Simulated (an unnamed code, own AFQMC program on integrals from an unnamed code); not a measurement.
**WH (quartet): quantum Monte Carlo beside coupled cluster at distance W1–H2 = 1.890 Å, def2-TZVP**

Aim: compute WH (quartet) with auxiliary-field quantum Monte Carlo on the same integrals as coupled cluster, and set the energies side by side.

Computed with the unnamed code, Gaussian basis, and an in-house AFQMC program on its integrals; all values are calculated. Level: def2-TZVP, frozen cores.

Plan: PBE (unrestricted); r2SCAN (unrestricted); PBE0 (unrestricted); B3LYP (unrestricted); wB97M-V (unrestricted); B2PLYP (unrestricted); CCSD(T) on UHF; CCSDT(Q) on UHF; Phaseless AFQMC, CISD trial on UHF; Phaseless AFQMC, single-determinant trial on UHF; Free-projection AFQMC, CISD trial on UHF; CCSD(T) on ROHF; CCSDT(Q) on ROHF; Phaseless AFQMC, CISD trial on ROHF; Phaseless AFQMC, single-determinant trial on ROHF; Free-projection AFQMC, CISD trial on ROHF.

6 further runs of the same task are left out: 2 for a known fault of the program, 4 that didn't finish.

### Step 1. The geometry

The geometry derives from a PBE0/def2-TZVP stationary point (not a proven minimum). One bond is set to the value named and the two fragments are kept rigid. No spin-orbit coupling is included. Elements past krypton take def2 core potentials.

2 atoms, charge 0, spin multiplicity 4.

Atoms are counted from 1 here; the program's logs count them from 0.

Bond lengths: W1–H2 1.890 Å.

### Step 2. PBE (unrestricted)

Contents of in.yaml:

```yaml
crystal:
  periodic: [false, false, false]
  atoms:
    - {symbol: W, position_ang: [0.000000, 0.000000, 0.000000]}
    - {symbol: H, position_ang: [0.000000, 0.000000, 1.890000]}
basis:
  gaussian: {orbitals: def2-TZVP}
magnetization: {spin_polarized: true, initial_magnetization: 3}
hamiltonian: {xc: {name: PBE}}
output: {orbitals: {seedname: orbitals}}
```

Run with:

```
$ dft run in.yaml --threads 1 --pin off --events-out ev --progress --plain --max-ram 1382MiB
```

The log of the run:

```text
Functional definition: PBE
  name "PBE"
  cite "Perdew, Burke & Ernzerhof, Phys. Rev. Lett. 77, 3865 (1996) doi:10.1103/PhysRevLett.77.3865"
  parent pbe
  parameter kappa = 0.804
  parameter beta = 0.06672455060314922
  exchange = pbe_x(kappa = kappa, mu = beta*pi^2/3)
  correlation = pbe_c(beta = beta)
368 factors; their error is unknown
mean field evaluation 1: about -1836.1411 eV, gradient 1.4e1 eV
mean field evaluation 2: about -1834.7487 eV, gradient 2.2e1 eV
mean field evaluation 4: about -1837.4969 eV, gradient 1.7e0 eV
mean field evaluation 8: about -1837.5165 eV, gradient 3.2e-2 eV
mean field evaluation 16: about -1837.5120 eV, gradient 1.9e-4 eV
mean field evaluation 32: about -1837.7987 eV, gradient 4.7e-2 eV
mean field evaluation 64: about -1837.0241 eV, gradient 1.7e-1 eV
mean field evaluation 96: about -1837.2145 eV, gradient 3.2e0 eV
mean field evaluation 128: about -1837.3208 eV, gradient 4.8e-6 eV
mean field evaluation 160: about -1837.0899 eV, gradient 2.6e-1 eV
mean field evaluation 192: about -1836.4543 eV, gradient 6.0e0 eV
mean field evaluation 224: about -1837.7940 eV, gradient 2.2e-1 eV
mean field -1837.79881769 eV, -67.5378608453 hartree, gradient 9.2e-6 eV, S^2 4.532129; 22 other end points of the search recorded, 0 dependent functions left out
reference -1837.79885009 eV, -67.5378620359 hartree; 9, 6 occupied and 37, 40 virtual orbitals, 368 factors
Total energy: -1837.79885009 eV, -67.5378620359 hartree
```

Run time: 13 s. Hardware: 1 thread of Arm Neoverse V2, shared host.

From the report: ⟨S²⟩ of the determinant 4.532 (pure quartet: 3.75). The determinant is far from a pure spin state, so its energy mixes those of several spin states (harmless only where they are near-degenerate, as at dissociation).

### Step 3. r2SCAN (unrestricted)

Changes to in.yaml since step 2:

```diff
@@ -8,3 +8,2 @@
 magnetization: {spin_polarized: true, initial_magnetization: 3}
-hamiltonian: {xc: {name: PBE}}
-output: {orbitals: {seedname: orbitals}}
+hamiltonian: {xc: {name: r2SCAN}}
```

The command is unchanged.

The log of the run (excerpt; [...] marks lines left out):

```text
Functional definition: r2SCAN
  name "r2SCAN"
  cite "Furness, Kaplan, Ning, Perdew & Sun, J. Phys. Chem. Lett. 11, 8208 (2020) doi:10.1021/acs.jpclett.0c02405"
  cite "Furness, Kaplan, Ning, Perdew & Sun, J. Phys. Chem. Lett. 11, 9248 (2020) doi:10.1021/acs.jpclett.0c03077"
  parent r2scan
[...]
368 factors; their error is unknown
[...]
mean field -1838.01868152 eV, -67.5459406920 hartree, gradient 6.8e-6 eV, S^2 4.631941; 19 other end points of the search recorded, 0 dependent functions left out
reference -1838.01869852 eV, -67.5459413167 hartree; 9, 6 occupied and 37, 40 virtual orbitals, 368 factors
Total energy: -1838.01869852 eV, -67.5459413167 hartree
```

Run time: 27 s. Hardware: 1 thread of Arm Neoverse V2, shared host.

From the report: ⟨S²⟩ of the determinant 4.632 (pure quartet: 3.75). The determinant is far from a pure spin state, so its energy mixes those of several spin states (harmless only where they are near-degenerate, as at dissociation).

### Step 4. PBE0 (unrestricted)

Changes to in.yaml since step 3:

```diff
@@ -8,2 +8,3 @@
 magnetization: {spin_polarized: true, initial_magnetization: 3}
-hamiltonian: {xc: {name: r2SCAN}}
+hamiltonian: {xc: {name: PBE0}}
+output: {orbitals: {seedname: orbitals}}
```

Launched as before.

The log of the run (excerpt; [...] marks lines left out):

```text
Functional definition: PBE0
  name "PBE0"
  cite "Adamo & Barone, J. Chem. Phys. 110, 6158 (1999) doi:10.1063/1.478522"
  cite "Perdew, Burke & Ernzerhof, Phys. Rev. Lett. 77, 3865 (1996) doi:10.1103/PhysRevLett.77.3865"
  parent pbe
[...]
444 factors; their error is unknown
[...]
mean field -1836.62164279 eV, -67.4946004657 hartree, gradient 6.8e-6 eV, S^2 4.555593; 12 other end points of the search recorded, 0 dependent functions left out
reference -1836.62166709 eV, -67.4946013588 hartree; 9, 6 occupied and 37, 40 virtual orbitals, 444 factors
Total energy: -1836.62166709 eV, -67.4946013588 hartree
```

It took 4.9 s on 1 thread of Arm Neoverse V2, shared host.

From the report: ⟨S²⟩ of the determinant 4.556 (pure quartet: 3.75). The determinant is far from a pure spin state, so its energy mixes those of several spin states (harmless only where they are near-degenerate, as at dissociation).

### Step 5. B3LYP (unrestricted)

Changes to in.yaml since step 4:

```diff
@@ -8,3 +8,2 @@
 magnetization: {spin_polarized: true, initial_magnetization: 3}
-hamiltonian: {xc: {name: PBE0}}
-output: {orbitals: {seedname: orbitals}}
+hamiltonian: {xc: {name: B3LYP}}
```

Launched as before.

The log of the run (excerpt; [...] marks lines left out):

```text
Functional definition: B3LYP
  name "B3LYP"
  cite "Stephens, Devlin, Chabalowski & Frisch, J. Phys. Chem. 98, 11623 (1994) doi:10.1021/j100096a001"
  cite "Becke, Phys. Rev. A 38, 3098 (1988) doi:10.1103/PhysRevA.38.3098"
  cite "Lee, Yang & Parr, Phys. Rev. B 37, 785 (1988) doi:10.1103/PhysRevB.37.785"
  cite "Vosko, Wilk & Nusair, Can. J. Phys. 58, 1200 (1980) doi:10.1139/p80-159"
[...]
437 factors; their error is unknown
[...]
mean field -1837.71697232 eV, -67.5348530834 hartree, gradient 5.3e-6 eV, S^2 4.407267; 12 other end points of the search recorded, 0 dependent functions left out
reference -1837.71714887 eV, -67.5348595714 hartree; 9, 6 occupied and 37, 40 virtual orbitals, 437 factors
Total energy: -1837.71714887 eV, -67.5348595714 hartree
```

It took 9 s on 1 thread of Arm Neoverse V2, shared host.

From the report: ⟨S²⟩ of the determinant 4.407 (pure quartet: 3.75). The determinant is far from a pure spin state, so its energy mixes those of several spin states (harmless only where they are near-degenerate, as at dissociation).

### Step 6. wB97M-V (unrestricted)

Changes to in.yaml since step 5:

```diff
@@ -8,2 +8,3 @@
 magnetization: {spin_polarized: true, initial_magnetization: 3}
-hamiltonian: {xc: {name: B3LYP}}
+hamiltonian: {xc: {name: wB97M-V}}
+output: {orbitals: {seedname: orbitals}}
```

Same command.

The log of the run (excerpt; [...] marks lines left out):

```text
Functional definition: wB97M-V
  name "wB97M-V"
  cite "Mardirossian & Head-Gordon, J. Chem. Phys. 144, 214110 (2016) doi:10.1063/1.4952647"
  cite "Becke, J. Chem. Phys. 107, 8554 (1997) doi:10.1063/1.475007"
  cite "Vydrov & Van Voorhis, J. Chem. Phys. 133, 244103 (2010) doi:10.1063/1.3521275"
  # Of w^i u^j: cxij and so on, Table III.
[...]
  gx(w, u) = 1 - cx + cx01*u + cx10*w
  gss(w, u) = css00 + css04*u^4 + css10*w + css20*w^2 + css43*w^4*u^3
  gos(w, u) = cos00 + cos10*w + (cos20 + cos21*u)*w^2 + (cos60 + cos61*u)*w^6
[...]
      + integral(e_c_pw_mod_opposite_spin*gos(b97_w_opposite, b97_u_opposite)) + vv10(b, c)
412 factors; their error is unknown
96 factors; integrals over basis functions are off by at most 2.7e-5 eV
[...]
mean field -1834.24949067 eV, -67.4074254833 hartree, gradient 4.5e-6 eV, S^2 4.294166; 10 other end points of the search recorded, 0 dependent functions left out
reference -1834.24952788 eV, -67.4074268506 hartree; 9, 6 occupied and 37, 40 virtual orbitals, 412 factors
Total energy: -1834.24952788 eV, -67.4074268506 hartree
```

It took 24 s on 1 thread of Arm Neoverse V2, shared host.

From the report: ⟨S²⟩ of the determinant 4.294 (pure quartet: 3.75). The determinant is far from a pure spin state, so its energy mixes those of several spin states (harmless only where they are near-degenerate, as at dissociation).

### Step 7. B2PLYP (unrestricted)

Changes to in.yaml since step 6:

```diff
@@ -8,3 +8,3 @@
 magnetization: {spin_polarized: true, initial_magnetization: 3}
-hamiltonian: {xc: {name: wB97M-V}}
-output: {orbitals: {seedname: orbitals}}
+hamiltonian: {xc: {name: B2PLYP}}
+correlation: {electrons: outside_noble_gas}
```

Same command.

The log of the run (excerpt; [...] marks lines left out):

```text
Functional definition: B2PLYP
  name "B2PLYP"
  cite "Grimme, J. Chem. Phys. 124, 034108 (2006) doi:10.1063/1.2148954"
  cite "Becke, Phys. Rev. A 38, 3098 (1988) doi:10.1103/PhysRevA.38.3098"
  cite "Lee, Yang & Parr, Phys. Rev. B 37, 785 (1988) doi:10.1103/PhysRevB.37.785"
[...]
422 factors; integrals over basis functions are off by at most 1.5e-3 eV
[...]
mean field -1830.33021309 eV, -67.2633946886 hartree, gradient 3.2e-7 eV, S^2 4.483288; 13 other end points of the search recorded, 0 dependent functions left out
4 core orbitals not correlated: weight in the atoms' cores, before any rotation towards them, 1.000 or more for the frozen orbitals, at most 0.000 for the correlated occupied ones
reference -1830.33032400 eV, -67.2633987644 hartree; 5, 2 occupied and 37, 40 virtual orbitals, 422 factors
second order -3.53490578 eV of doubles, -0.00000000 eV of singles
Total energy: -1831.28474856 eV, -67.2984732201 hartree
```

Run time: 9 s. Hardware: 1 thread of Arm Neoverse V2, shared host.

From the report: ⟨S²⟩ of the determinant 4.483 (pure quartet: 3.75). The determinant is far from a pure spin state, so its energy mixes those of several spin states (harmless only where they are near-degenerate, as at dissociation).

### Step 8. CCSD(T) on UHF

Changes to in.yaml since step 7:

```diff
@@ -8,3 +8,2 @@
 magnetization: {spin_polarized: true, initial_magnetization: 3}
-hamiltonian: {xc: {name: B2PLYP}}
-correlation: {electrons: outside_noble_gas}
+correlation: {method: ccsd_t, electrons: outside_noble_gas, hamiltonian_folder: ham}
```

Launched as before.

The log of the run (excerpt; [...] marks lines left out):

```text
Functional definition: HF
  name "HF"
  cite "Fock, Z. Phys. 61, 126 (1930) doi:10.1007/BF01340294"
  parent pbe
[...]
422 factors; integrals over basis functions are off by at most 1.5e-3 eV
[...]
mean field -1819.47737016 eV, -66.8645600675 hartree, gradient 2.6e-6 eV, S^2 4.616944; 29 other end points of the search recorded, 0 dependent functions left out
determinant -1819.47737016 eV, -66.8645600675 hartree, with singles and doubles -1822.73921130 eV, -66.9844305181 hartree
determinant -1819.43428658 eV, -66.8629767750 hartree, with singles and doubles -1822.76678546 eV, -66.9854438501 hartree
determinant -1819.31644536 eV, -66.8586461900 hartree, with singles and doubles -1822.38825535 eV, -66.9715331249 hartree
determinant -1819.22348534 eV, -66.8552299722 hartree, with singles and doubles -1822.56259993 eV, -66.9779401702 hartree
[...]
determinant -1819.04322682 eV, -66.8486055938 hartree, with singles and doubles -1822.73333675 eV, -66.9842146327 hartree
determinant -1818.96710956 eV, -66.8458083361 hartree, with singles and doubles -1822.80732294 eV, -66.9869335749 hartree
determinant -1818.59951868 eV, -66.8322996205 hartree, with singles and doubles -1822.76800821 eV, -66.9854887851 hartree
4 core orbitals not correlated: weight in the atoms' cores, before any rotation towards them, 0.999 or more for the frozen orbitals, at most 0.000 for the correlated occupied ones
reference -1819.43428658 eV, -66.8629767750 hartree; 5, 2 occupied and 37, 40 virtual orbitals, 422 factors
second order -2.61916981 eV of doubles, -0.00000000 eV of singles
cycle   1  -3.47223989 eV  change   -1.6e-6 eV  update   5.5e-6
perturbative correction -0.41379690 eV, -0.0152067556 hartree
WARN: the results are in doubt because among natural orbitals the method converges to other amplitudes
Total energy: -1823.32032337 eV, -67.0057859930 hartree
In doubt: among natural orbitals the method converges to other amplitudes
```

Wall time 12 s (1 thread of Arm Neoverse V2, shared host).

From the report: ⟨S²⟩ of the determinant 4.605 (pure quartet: 3.75); correlation -3.8860 eV; T1 0.080; largest double amplitude 0.26. The determinant is far from a pure spin state, so its energy mixes those of several spin states (harmless only where they are near-degenerate, as at dissociation). The program marks this result as in doubt; its last lines say why.

This run also writes the integrals to the folder ham.

### Step 9. CCSDT(Q) on UHF

Changes to in.yaml since step 8:

```diff
@@ -8,2 +8,2 @@
 magnetization: {spin_polarized: true, initial_magnetization: 3}
-correlation: {method: ccsd_t, electrons: outside_noble_gas, hamiltonian_folder: ham}
+correlation: {method: ccsdt_q, electrons: outside_noble_gas}
```

The command is unchanged.

The log of the run (excerpt; [...] marks lines left out):

```text
Functional definition: HF
  name "HF"
  cite "Fock, Z. Phys. 61, 126 (1930) doi:10.1007/BF01340294"
  parent pbe
[...]
681 factors; integrals over basis functions are off by at most 1.3e-7 eV
[...]
mean field -1819.47737471 eV, -66.8645602346 hartree, gradient 1.8e-6 eV, S^2 4.616944; 29 other end points of the search recorded, 0 dependent functions left out
determinant -1819.47737471 eV, -66.8645602346 hartree, with singles and doubles -1822.73921993 eV, -66.9844308353 hartree
determinant -1819.43429099 eV, -66.8629769370 hartree, with singles and doubles -1822.76679399 eV, -66.9854441633 hartree
determinant -1819.31644905 eV, -66.8586463257 hartree, with singles and doubles -1822.38826421 eV, -66.9715334506 hartree
determinant -1819.22348893 eV, -66.8552301042 hartree, with singles and doubles -1822.56260969 eV, -66.9779405289 hartree
[...]
determinant -1818.96711558 eV, -66.8458085572 hartree, with singles and doubles -1822.80732689 eV, -66.9869337200 hartree
determinant -1818.59952415 eV, -66.8322998216 hartree, with singles and doubles -1822.76801038 eV, -66.9854888650 hartree
4 core orbitals not correlated: weight in the atoms' cores, before any rotation towards them, 0.999 or more for the frozen orbitals, at most 0.000 for the correlated occupied ones
reference -1819.43429099 eV, -66.8629769370 hartree; 5, 2 occupied and 37, 40 virtual orbitals, 681 factors
second order -2.61917907 eV of doubles, -0.00000000 eV of singles
cycle   1  -2.96456099 eV  change   -3.5e-1 eV  update   8.0e-2
[...]
perturbative correction -0.02383444 eV, -0.0008758995 hartree
the amplitudes ended above the screening CCSD energy; trying again from the screening CCSD amplitudes
[...]
cycle  39  -4.14659635 eV  change   -4.2e-9 eV  update   3.4e-7
WARN: the amplitudes ended 0.117 eV above the screening CCSD of this reference; a lower solution may exist
Total energy: -1822.81295329 eV, -66.9871404865 hartree
```

It took 57 s on 1 thread of Arm Neoverse V2, shared host; peak memory 0.26 GiB.

From the report: ⟨S²⟩ of the determinant 4.605 (pure quartet: 3.75); correlation -3.3787 eV; T1 0.164; largest double amplitude 0.22. The determinant is far from a pure spin state, so its energy mixes those of several spin states (harmless only where they are near-degenerate, as at dissociation). The report marks this result as in doubt.

### Step 10. Phaseless AFQMC, CISD trial on UHF

It reads the integrals that the CCSD(T) run on this determinant wrote.

Run with:

```
$ afqmc ham --method phaseless --trial cisd --walkers 60 --populations 1 --least-time 40 --time-step 0.005 --steps-per-block 50 --equilibration-blocks 40 --max-blocks 300 --target-error 0.00032 --factor-cut 1e-05 --start spin_pure --seed 9076 --release-times 0.24,0.6,1.2,2,3,4.2 --release-step 0.04 --release-every 4 --taylor-order 6
```

The log of the run:

```text
orbitals 42  electrons 5 2  factors 323 of 422
reference energy -66.86297677 Eh
CCSD correlation -0.12760268 Eh in 24 cycles, weight of the determinant in the CISD state 0.6480
energy of the start -67.010532 Eh
 block  time / (1/Eh)  mean weight  energy / Eh
     1     0.250  0.9994  -67.000710
     2     0.500  0.9989  -66.994637
     3     0.750  0.9999  -66.992085
     4     1.000  0.9989  -66.991956
     5     1.250  1.0000  -66.991145
     6     1.500  1.0002  -66.989276
     7     1.750  1.0001  -66.991418
     8     2.000  0.9997  -66.991473
     9     2.250  1.0012  -66.993598
    10     2.500  1.0018  -66.994481
    17     4.250  0.9982  -66.991437
    25     6.250  0.9988  -66.994207
    33     8.250  1.0015  -66.990439
    41    10.250  1.0017  -66.991583
    49    12.250  0.9981  -66.995248
    57    14.250  1.0008  -66.994714
    65    16.250  0.9997  -66.989431
    73    18.250  0.9985  -66.988621
    81    20.250  0.9987  -66.995290
    89    22.250  1.0011  -66.993574
    97    24.250  1.0000  -66.992497
   105    26.250  0.9982  -66.991493
   113    28.250  1.0019  -66.984138
   121    30.250  1.0010  -66.989833
   129    32.250  1.0004  -66.994462
   137    34.250  1.0002  -66.987239
   145    36.250  1.0014  -66.991415
   153    38.250  1.0001  -66.996141
   161    40.250  1.0021  -66.991611
   169    42.250  1.0001  -66.995890
   177    44.250  0.9997  -66.986304
   185    46.250  1.0006  -66.982747
   193    48.250  0.9983  -66.988915
   201    50.250  0.9999  -66.985349
   209    52.250  1.0014  -66.983411
   217    54.250  1.0005  -66.989597
   225    56.250  0.9995  -66.984952
   233    58.250  0.9993  -66.982177
   241    60.250  1.0016  -66.988278
   249    62.250  0.9980  -66.989696
   257    64.250  1.0007  -66.992308
   265    66.250  0.9998  -66.989768
   273    68.250  1.0002  -66.992081
   281    70.250  1.0008  -66.986048
   289    72.250  0.9996  -66.993079
   297    74.250  1.0007  -66.990254
   305    76.250  1.0000  -66.985503
   313    78.250  1.0001  -66.981190
   321    80.250  1.0001  -66.996745
   329    82.250  1.0004  -66.989449
   337    84.250  0.9976  -66.990120
blocks merged  error / Eh  count
     1  0.000273  300
     2  0.000343  150
     4  0.000397  75
     8  0.000453  37
    16  0.000549  18
    32  0.000608  9
released: time / (1/Eh)  energy / Eh  error  mean overlap
  0.24  -66.989384  0.000482  0.9954
  0.60  -66.989619  0.000482  0.9885
  1.20  -66.989348  0.000540  1.0060
  2.00  -66.989395  0.000713  1.0140
  3.00  -66.991119  0.000835  1.0177
  4.20  -66.991518  0.001157  1.0380
energy -66.988768 +/- 0.000549 Eh
```

Energy -1822.8573 ± 0.0149 eV. Caveats: constraint bias not in the error; error above the target; other amplitudes.

### Step 11. Phaseless AFQMC, single-determinant trial on UHF

It reads the integrals that the CCSD(T) run on this determinant wrote.

Run with:

```
$ afqmc ham --method phaseless --trial hf --walkers 120 --populations 1 --least-time 40 --time-step 0.005 --steps-per-block 20 --equilibration-blocks 160 --max-blocks 600 --target-error 0.0009600000000000001 --factor-cut 1e-05 --start spin_pure --seed 4587 --taylor-order 6
```

The log of the run:

```text
orbitals 42  electrons 5 2  factors 323 of 422
reference energy -66.86297677 Eh
CCSD correlation -0.12760268 Eh in 24 cycles, weight of the determinant in the CISD state 0.6480
energy of the start -66.864172 Eh
 block  time / (1/Eh)  mean weight  energy / Eh
     1     0.100  1.0010  -66.884880
     2     0.200  1.0001  -66.899379
     3     0.300  1.0014  -66.913415
     4     0.400  1.0014  -66.923805
     5     0.500  0.9996  -66.932227
     6     0.600  0.9994  -66.941339
     7     0.700  1.0013  -66.942635
     8     0.800  1.0001  -66.950159
     9     0.900  1.0009  -66.952634
    10     1.000  0.9985  -66.959140
    20     2.000  0.9997  -66.990027
    39     3.900  0.9998  -66.976268
    58     5.800  1.0001  -66.976819
    77     7.700  1.0017  -66.987220
    96     9.600  0.9996  -67.009009
   115    11.500  1.0015  -66.971425
   134    13.400  0.9996  -66.959609
   153    15.300  0.9943  -66.981963
   172    17.200  1.0000  -66.996305
   191    19.100  1.0008  -66.995729
   210    21.000  0.9996  -66.966930
   229    22.900  1.0010  -66.981028
   248    24.800  1.0007  -66.969880
   267    26.700  0.9988  -66.983281
   286    28.600  0.9993  -66.956844
   305    30.500  0.9985  -66.958094
   324    32.400  1.0005  -66.979120
   343    34.300  1.0010  -66.982125
   362    36.200  1.0008  -66.982619
   381    38.100  1.0014  -66.982678
   400    40.000  0.9985  -66.987883
   419    41.900  0.9984  -66.991096
   438    43.800  1.0022  -66.973174
   457    45.700  1.0015  -66.990340
   476    47.600  1.0011  -66.964256
   495    49.500  0.9999  -66.971997
   514    51.400  1.0009  -66.971466
   533    53.300  0.9989  -66.979015
   552    55.200  0.9999  -67.006325
   571    57.100  0.9997  -66.966359
   590    59.000  0.9995  -66.968240
   609    60.900  1.0010  -66.978652
   628    62.800  1.0011  -67.012299
   647    64.700  1.0010  -66.969478
   666    66.600  1.0012  -66.983811
   685    68.500  0.9996  -66.987287
   704    70.400  1.0027  -66.970144
   723    72.300  0.9984  -66.987946
   742    74.200  0.9999  -66.972144
blocks merged  error / Eh  count
     1  0.000462  600
     2  0.000606  300
     4  0.000784  150
     8  0.001007  75
    16  0.001126  37
    32  0.001351  18
    64  0.001049  9
energy -66.979228 +/- 0.001351 Eh
```

Energy -1822.5976 ± 0.0368 eV. Caveats: constraint bias not in the error; other amplitudes.

[end of part 1 of 2]
